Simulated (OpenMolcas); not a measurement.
**Ni⁴⁺ among point charges: CASSCF and CASPT2 levels and susceptibility**

How does a field of 6 point charges split the states of Ni⁴⁺, and what χT follows?

Program: OpenMolcas 26.06. Level of theory: state-averaged CASSCF and CASPT2, spin-orbit coupling by RASSI with atomic mean-field integrals. These are calculated values, not measurements, unless marked.

## 1. The system

| Item | Value |
| --- | --- |
| Species | Ni⁴⁺ (nickel, Z = 28, 24 electrons) |
| Basis | ANO-RCC-VDZP [5s4p2d1f], 34 functions |
| Scalar Hamiltonian | DKH2, point nucleus |
| Inactive shells | 1s 2s 2p 3s 3p |
| Active space | 6 electrons in 5 orbitals (3d) |
| Some configurations of this space | 3d6 |
| Orbitals | optimised for each spin and parity, averaged over all roots |

The outer shells:

3d6
```
3d [↑↓][↑ ][↑ ][↑ ][↑ ]
```

The ion sits among 6 point charges of -1.76 e arranged as a trigonal antiprism (D3d), 2.14 Å from the ion, with a polar angle of 60.8° against the regular 54.74°.

The work runs as a chain of OpenMolcas steps in one folder; each step below is one input file. Labels, J, g values, rates, χT and fits are worked out afterwards by a script from the matrices that RASSI stores. The input lists half of the charges; inversion (Group=XYZ) makes the rest.

## 2. Basis and integrals

a.inp reads:

```
&GATEWAY
Coord
1

Ni 0.0 0.0 0.0
Basis=ANO-RCC-VDZP
Group=XYZ
NoMove
AngMom=0.0 0.0 0.0
AMFI
XField
3 Angstrom 0
0.000000 1.867261 1.045437 -1.760000
1.617095 -0.933630 1.045437 -1.760000
1.617095 0.933630 -1.045437 -1.760000
&SEWARD
```

Started as:

```console
OMP_NUM_THREADS=1 MOLCAS_MEM=1689 MOLCAS_PROJECT=a pymolcas a.inp > a.log
```

Log:

```text
Basis set label: NI.ANO-RCC...5S4P2D1F.

      Electronic valence basis set:
      ------------------
      Associated Effective Charge  28.000000 au
      Associated Actual Charge     28.000000 au
      Nuclear Model: Point charge

      Shell  nPrim  nBasis  Cartesian Spherical Contaminant
         s      21       5        X
         p      15       4        X
         d      10       2                 X
         f       6       1                 X
                  Relativistic Douglas-Kroll-Hess integrals:
                    - DKH order of Hamiltonian: 2
                    - DKH order of Properties : 0
                  Atomic mean-field integrals
```

## 3. CASSCF: quintets of even parity, 5 roots

a.inp reads:

```
&RASSCF
FileOrb=start.orb
Symmetry=1
Spin=5
nActEl=6 0 0
Inactive=3 6
Ras2=5 0
CIRoot=5 5 1
SDav=5
CIMx=300
Iter=120 100
PrWF=0.3
OrbListing=Nothing
MaxOrb=0
>>> COPY $Project.JobIph JOB001
```

start.orb holds the contracted functions of the basis, ordered by shell, or the orbitals of the step before.

Log, shortened:

```text
[...]
      Number of active orbitals                  5
[...]
      Spin quantum number                      2.0
[...]
      Active orbitals                            5   0
[...]
      Number of CSFs                             5
      Number of root(s) required                 5
[...]
      Convergence after  8 iterations
[...]
      Natural orbitals and occupation numbers for root  1
      sym 1:   1.000000   1.000000   2.000000   1.000000   1.000000
      Natural orbitals and occupation numbers for root  2
      sym 1:   1.000000   2.000000   1.000000   1.000000   1.000000
      Natural orbitals and occupation numbers for root  3
      sym 1:   1.000000   1.000000   1.000000   2.000000   1.000000
::    RASSCF root number  1 Total energy:  -1525.45571164
::    RASSCF root number  2 Total energy:  -1525.45031814
::    RASSCF root number  3 Total energy:  -1525.45031813
::    RASSCF root number  4 Total energy:  -1525.44002830
::    RASSCF root number  5 Total energy:  -1525.44002829
```

## 4. Reference wave functions, triplets of even parity, 45 roots

a.inp reads:

```
&RASSCF
FileOrb=start.orb
Symmetry=1
Spin=3
nActEl=6 0 0
Inactive=3 6
Ras2=5 0
CIRoot=45 45 1
SDav=45
CIMx=300
Iter=120 100
PrWF=0.3
OrbListing=Nothing
MaxOrb=0
>>> COPY $Project.JobIph JOB002
```

Started as:

```console
OMP_NUM_THREADS=1 MOLCAS_MEM=1689 MOLCAS_PROJECT=a pymolcas a.inp > a.log
```

Log, shortened:

```text
[...]
      Number of active orbitals                  5
[...]
      Spin quantum number                      1.0
[...]
      Active orbitals                            5   0
[...]
      Number of CSFs                            45
      Number of root(s) required                45
[...]
      Convergence after  7 iterations
[...]
      Natural orbitals and occupation numbers for root  1
      sym 1:   0.778712   1.633812   0.925043   1.359010   1.303423
      Natural orbitals and occupation numbers for root  2
      sym 1:   0.929524   0.774474   1.634316   1.322000   1.339686
      Natural orbitals and occupation numbers for root  3
      sym 1:   1.631663   0.792655   0.792654   1.391514   1.391514
::    RASSCF root number  1 Total energy:  -1525.31990642
::    RASSCF root number  2 Total energy:  -1525.31990642
::    RASSCF root number  3 Total energy:  -1525.31932261
[...]
::    RASSCF root number 27 Total energy:  -1525.27730217
::    RASSCF root number 28 Total energy:  -1525.27730217
::    RASSCF root number 29 Total energy:  -1525.27699773
::    RASSCF root number 30 Total energy:  -1525.27645990
```

## 5. CASSCF: singlets of even parity, 50 roots

a.inp reads:

```
&RASSCF
FileOrb=start.orb
Symmetry=1
Spin=1
nActEl=6 0 0
Inactive=3 6
Ras2=5 0
CIRoot=50 50 1
SDav=50
CIMx=300
Iter=120 100
PrWF=0.3
OrbListing=Nothing
MaxOrb=0
>>> COPY $Project.JobIph JOB003
```

Started as:

```console
OMP_NUM_THREADS=1 MOLCAS_MEM=1689 MOLCAS_PROJECT=a pymolcas a.inp > a.log
```

Log, shortened:

```text
[...]
      Number of active orbitals                  5
[...]
      Spin quantum number                      0.0
[...]
      Active orbitals                            5   0
[...]
      Number of CSFs                            50
      Number of root(s) required                50
[...]
      Convergence after  7 iterations
[...]
      Natural orbitals and occupation numbers for root  1
      sym 1:   0.619066   0.619066   1.947653   1.407107   1.407107
      Natural orbitals and occupation numbers for root  2
      sym 1:   0.772522   0.772523   1.975036   1.239960   1.239960
      Natural orbitals and occupation numbers for root  3
      sym 1:   1.673690   1.122933   0.970676   0.600306   1.632396
::    RASSCF root number  1 Total energy:  -1525.25901313
::    RASSCF root number  2 Total energy:  -1525.25851522
::    RASSCF root number  3 Total energy:  -1525.25345389
[...]
::    RASSCF root number 27 Total energy:  -1525.18268536
::    RASSCF root number 28 Total energy:  -1525.18268535
::    RASSCF root number 29 Total energy:  -1525.15439182
::    RASSCF root number 30 Total energy:  -1525.15424863
```

## 6. State interaction with spin-orbit coupling

a.inp reads:

```
&RASSI
NrOfJobIphs=3 5 45 50
1 2 3 4 5
1 2 3 4 5 6 7 8 9 10 11 12 13 14 15 16 17 18 19 20 21 22 23 24 25 26 27
28 29 30 31 32 33 34 35 36 37 38 39 40 41 42 43 44 45
1 2 3 4 5 6 7 8 9 10 11 12 13 14 15 16 17 18 19 20 21 22 23 24 25 26 27
28 29 30 31 32 33 34 35 36 37 38 39 40 41 42 43 44 45 46 47 48 49 50
IphNames
JOB001
JOB002
JOB003
EJob
SpinOrbit
DIPRint=1.0
SOCoupling=1000.0
Subsets=2
Property=9
'ANGMOM' 1 'ANGMOM' 2 'ANGMOM' 3 'MLTPL  1' 1 'MLTPL  1' 2 'MLTPL  1' 3
'AMFI' 1 'AMFI' 2 'AMFI' 3
SOProperty=3
'ANGMOM' 1 'ANGMOM' 2 'ANGMOM' 3
```

Log:

```text
SPIN-FREE ENERGIES:
  (Shifted by EMIN (a.u.) =      -1525.4557116431)

 SF State       Relative EMIN(au)   Rel lowest level(eV)    D:o, cm**(-1)      L_eff

     1             0.0000000000        0.0000000000              0.0000         2.0
     2             0.0053935016        0.1467646559           1183.7368         2.0
     3             0.0053935092        0.1467648625           1183.7384         2.0
     4             0.0156833454        0.4267655695           3442.0965         2.0
     5             0.0156833575        0.4267658977           3442.0991         2.0
     6             0.1358052209        3.6954483208          29805.8008         4.9
     7             0.1358052228        3.6954483720          29805.8012         4.9
     8             0.1363890324        3.7113346396          29933.9326         4.8
     9             0.1372162270        3.7338437512          30115.4808         5.0
    10             0.1372162275        3.7338437645          30115.4809         5.0
    11             0.1382928238        3.7631394424          30351.7665         5.0
    12             0.1413329670        3.8458659554          31019.0008         4.9
    13             0.1413329677        3.8458659741          31019.0010         4.9
    14             0.1431548696        3.8954424491          31418.8622         4.9
    15             0.1431548750        3.8954425976          31418.8634         4.9
    16             0.1438331208        3.9138986061          31567.7212         4.9
    17             0.1532710972        4.1707190261          33639.1176         2.2
    18             0.1540161987        4.1909942709          33802.6484         1.8
    19             0.1540162029        4.1909943850          33802.6494         1.8
    20             0.1599647171        4.3528617021          35108.1973         3.1
    21             0.1599647184        4.3528617370          35108.1976         3.1
    22             0.1610021460        4.3810915803          35335.8866         3.1
    23             0.1620069321        4.4084332029          35556.4117         2.8
    24             0.1622230140        4.4143130916          35603.8362         2.8
    25             0.1622230173        4.4143131829          35603.8369         2.8
    26             0.1628908005        4.4324844872          35750.3984         2.9
    27             0.1715886034        4.6691637630          37659.3455         3.9
    28             0.1724565882        4.6927828325          37849.8461         4.0
    29             0.1724565892        4.6927828587          37849.8463         4.0
    30             0.1762120218        4.7949733858          38674.0685         4.0
    31             0.1762120254        4.7949734833          38674.0693         4.0
    32             0.1784094710        4.8547690254          39156.3529         4.0
    33             0.1784094726        4.8547690686          39156.3532         4.0
    34             0.1787139084        4.8630531901          39223.1692         3.9
    35             0.1792517404        4.8776883436          39341.2096         4.0
    51             0.1966985086        5.3524390922          43170.3327         5.8
    52             0.1971964265        5.3659881267          43279.6130         5.9
    53             0.2022577566        5.5037139367          44390.4466         5.9
    54             0.2022577582        5.5037139786          44390.4469         5.9
    55             0.2035085489        5.5377497298          44664.9638         5.7
Eigenvalues of complex Hamiltonian:
   -----------------------------------
  (Shifted by EMIN (a.u.) =      -1525.4557116431)

 SO State       Relative EMIN(au)   Rel lowest level(eV)    D:o, cm**(-1)     J-value

     1            -0.0024143287        0.0000000000              0.0000         3.8
     2            -0.0021733143        0.0065583341             52.8965         3.6
     3            -0.0021733116        0.0065584098             52.8971         3.6
     4            -0.0013569175        0.0287736226            232.0749         3.0
     5            -0.0013569175        0.0287736231            232.0749         3.0
     6             0.0030545386        0.1488154590           1200.2776         2.5
     7             0.0030754832        0.1493853926           1204.8744         2.5
     8             0.0047899928        0.1960395740           1581.1658         2.4
     9             0.0047899936        0.1960395969           1581.1660         2.4
    10             0.0052886626        0.2096090702           1690.6112         2.6
    11             0.0052886655        0.2096091491           1690.6118         2.6
    12             0.0055120886        0.2156888007           1739.6475         2.7
    13             0.0066405381        0.2463954777           1987.3136         1.5
    14             0.0066405386        0.2463954896           1987.3136         1.5
    15             0.0071043409        0.2590161943           2089.1065         1.7
    16             0.0127679923        0.4131320001           3332.1343         1.7
    17             0.0127679924        0.4131320023           3332.1343         1.7
    18             0.0141922313        0.4518875188           3644.7186         2.0
    19             0.0143833600        0.4570883955           3686.6665         1.9
    20             0.0159604264        0.5000025576           4032.7926         2.0
    21             0.0159604375        0.5000028586           4032.7950         2.0
    22             0.0175752212        0.5439433623           4387.1991         1.9
    23             0.0175752229        0.5439434076           4387.1995         1.9
    24             0.0190841489        0.5850033759           4718.3704         1.3
    25             0.0191003456        0.5854441106           4721.9252         1.3
    26             0.1337038560        3.7039644980          29874.4884         4.3
    27             0.1337038595        3.7039645935          29874.4892         4.3
    28             0.1339157854        3.7097313912          29921.0015         4.7
    29             0.1339259161        3.7100070618          29923.2250         4.2
    30             0.1339259183        3.7100071211          29923.2254         4.2
    31             0.1350519651        3.7406484161          30170.3642         3.9
    32             0.1354885520        3.7525285498          30266.1839         3.5
    33             0.1357464007        3.7595449723          30322.7752         2.8
    34             0.1359911559        3.7662051003          30376.4927         4.1
    35             0.1359911586        3.7662051740          30376.4933         4.1
    36             0.1364862162        3.7796763771          30485.1459         3.4
    37             0.1367964728        3.7881188895          30553.2393         3.8
    38             0.1367964749        3.7881189446          30553.2398         3.8
    39             0.1378331486        3.8163282753          30780.7634         3.8
    40             0.1378722285        3.8173916933          30789.3404         3.1
    41             0.1378722325        3.8173918012          30789.3413         3.1
Weights of the five most important spin-orbit-free states for each spin-orbit state.

 SO State  Total energy (au)           Spin-free states, spin, and weights
 -------------------------------------------------------------------------------------------------------
    1        -0.002414       1 2.0  0.8002    2 2.0  0.0963    3 2.0  0.0963    4 2.0  0.0024    5 2.0  0.0024
    2        -0.002173       1 2.0  0.8041    2 2.0  0.1609    3 2.0  0.0269    4 2.0  0.0044    5 2.0  0.0014
    3        -0.002173       1 2.0  0.8041    3 2.0  0.1609    2 2.0  0.0269    5 2.0  0.0044    4 2.0  0.0014
    4        -0.001357       1 2.0  0.8275    2 2.0  0.0814    3 2.0  0.0808    4 2.0  0.0062    5 2.0  0.0022
    5        -0.001357       1 2.0  0.8275    3 2.0  0.0814    2 2.0  0.0808    5 2.0  0.0062    4 2.0  0.0022
    6         0.003055       2 2.0  0.4689    3 2.0  0.4689    4 2.0  0.0300    5 2.0  0.0300   24 1.0  0.0004
    7         0.003075       2 2.0  0.4683    3 2.0  0.4683    5 2.0  0.0295    4 2.0  0.0295    1 2.0  0.0023
    8         0.004790       2 2.0  0.4243    3 2.0  0.3616    1 2.0  0.1645    4 2.0  0.0434    5 2.0  0.0041
    9         0.004790       3 2.0  0.4243    2 2.0  0.3616    1 2.0  0.1645    5 2.0  0.0434    4 2.0  0.0041
   10         0.005289       2 2.0  0.7268    3 2.0  0.1950    1 2.0  0.0355    4 2.0  0.0216    5 2.0  0.0195
   11         0.005289       3 2.0  0.7268    2 2.0  0.1950    1 2.0  0.0355    5 2.0  0.0216    4 2.0  0.0195
   12         0.005512       3 2.0  0.4917    2 2.0  0.4917    4 2.0  0.0077    5 2.0  0.0077   20 1.0  0.0002
```

These steps: 23 s of run time, 1 thread of Intel Xeon Platinum 8488C (Sapphire Rapids), shared host.

Spin-free states, with their symmetry labels:

```csv
state,degeneracy,E (cm-1),free-ion L (%)
5A1,1,0,D (100)
5E,2,1184,D (100)
5E,2,3442,D (100)
3E,2,29806,H (96)
3A2,1,29934,H (91)
3E,2,30115,H (97)
3A1,1,30352,H (96)
3E,2,31019,H (93)
3E,2,31419,H (95)
3A2,1,31568,H (95)
3A2,1,33639,P (62)
3E,2,33803,P (76)
3E,2,35108,F (93)
3A1,1,35336,F (92)
3A2,1,35556,F (71)
3E,2,35604,F (74)
3A2,1,35750,F (89)
3A1,1,37659,G (92)
3E,2,37850,G (97)
3E,2,38674,G (97)
3E,2,39156,G (94)
3A2,1,39223,G (90)
3A1,1,39341,G (97)
1A1,1,43170,I (91)
```

With spin-orbit coupling:

```tsv
E (cm-1)	Degeneracy	Label	2S+1	g
0.0	1	A1	5	
52.9	2	E	5	0.00 0.00 3.81
232.1	2	E	5	0.00 0.00 7.62
1200	1	A2	5	
1205	1	A1	5	
1581	2	E	5	0.00 0.00 5.54
1691	2	E	5	0.00 0.00 3.38
1740	1	A2	5	
1987	2	E	5	0.00 0.00 6.21
2089	1	A1	5	
3332	2	E	5	0.00 0.00 9.51
3645	1	A2	5	
3687	1	A1	5	
4033	2	E	5	0.00 0.00 3.45
4387	2	E	5	0.00 0.00 0.31
4718	1	A2	5	
4722	1	A1	5	
29874	2	E	3	0.00 0.00 3.00
29921	1	A1	3	
29923	2	E	3	0.00 0.00 0.45
30170	1	A2	3	
30266	1	A2	3	
30323	1	A1	3	
30376	2	E	3	0.00 0.00 0.48
```

The table of states holds 24 of 67 computed; the rest, higher up, is left out. Principal g values are given for doublets only; a zero marks a field direction without first-order Zeeman splitting.

Powder χT (cm³ K/mol): 0.26 at 2 K, 0.66 at 5 K, 1.31 at 10 K, 2.49 at 20 K, 3.94 at 50 K, 4.42 at 100 K, 4.57 at 150 K, 4.64 at 200 K, 4.68 at 250 K, 4.71 at 300 K.

Orbitals of the lowest block (energies include the constant potential of the surroundings):

```
shell     space  energy (hartree)  mean occupation  ⟨r²⟩ (bohr²)
   1s  inactive         -308.4293            2.000       0.00389
   2s  inactive          -38.3366            2.000        0.0700
   2p  inactive          -32.7952            6.000        0.0566
   3s  inactive           -4.6583            2.000         0.627
   3p  inactive           -2.9346            6.000         0.681
   3d      RAS2                              6.000         0.889
```

(Part 1 of 2 ends here.)
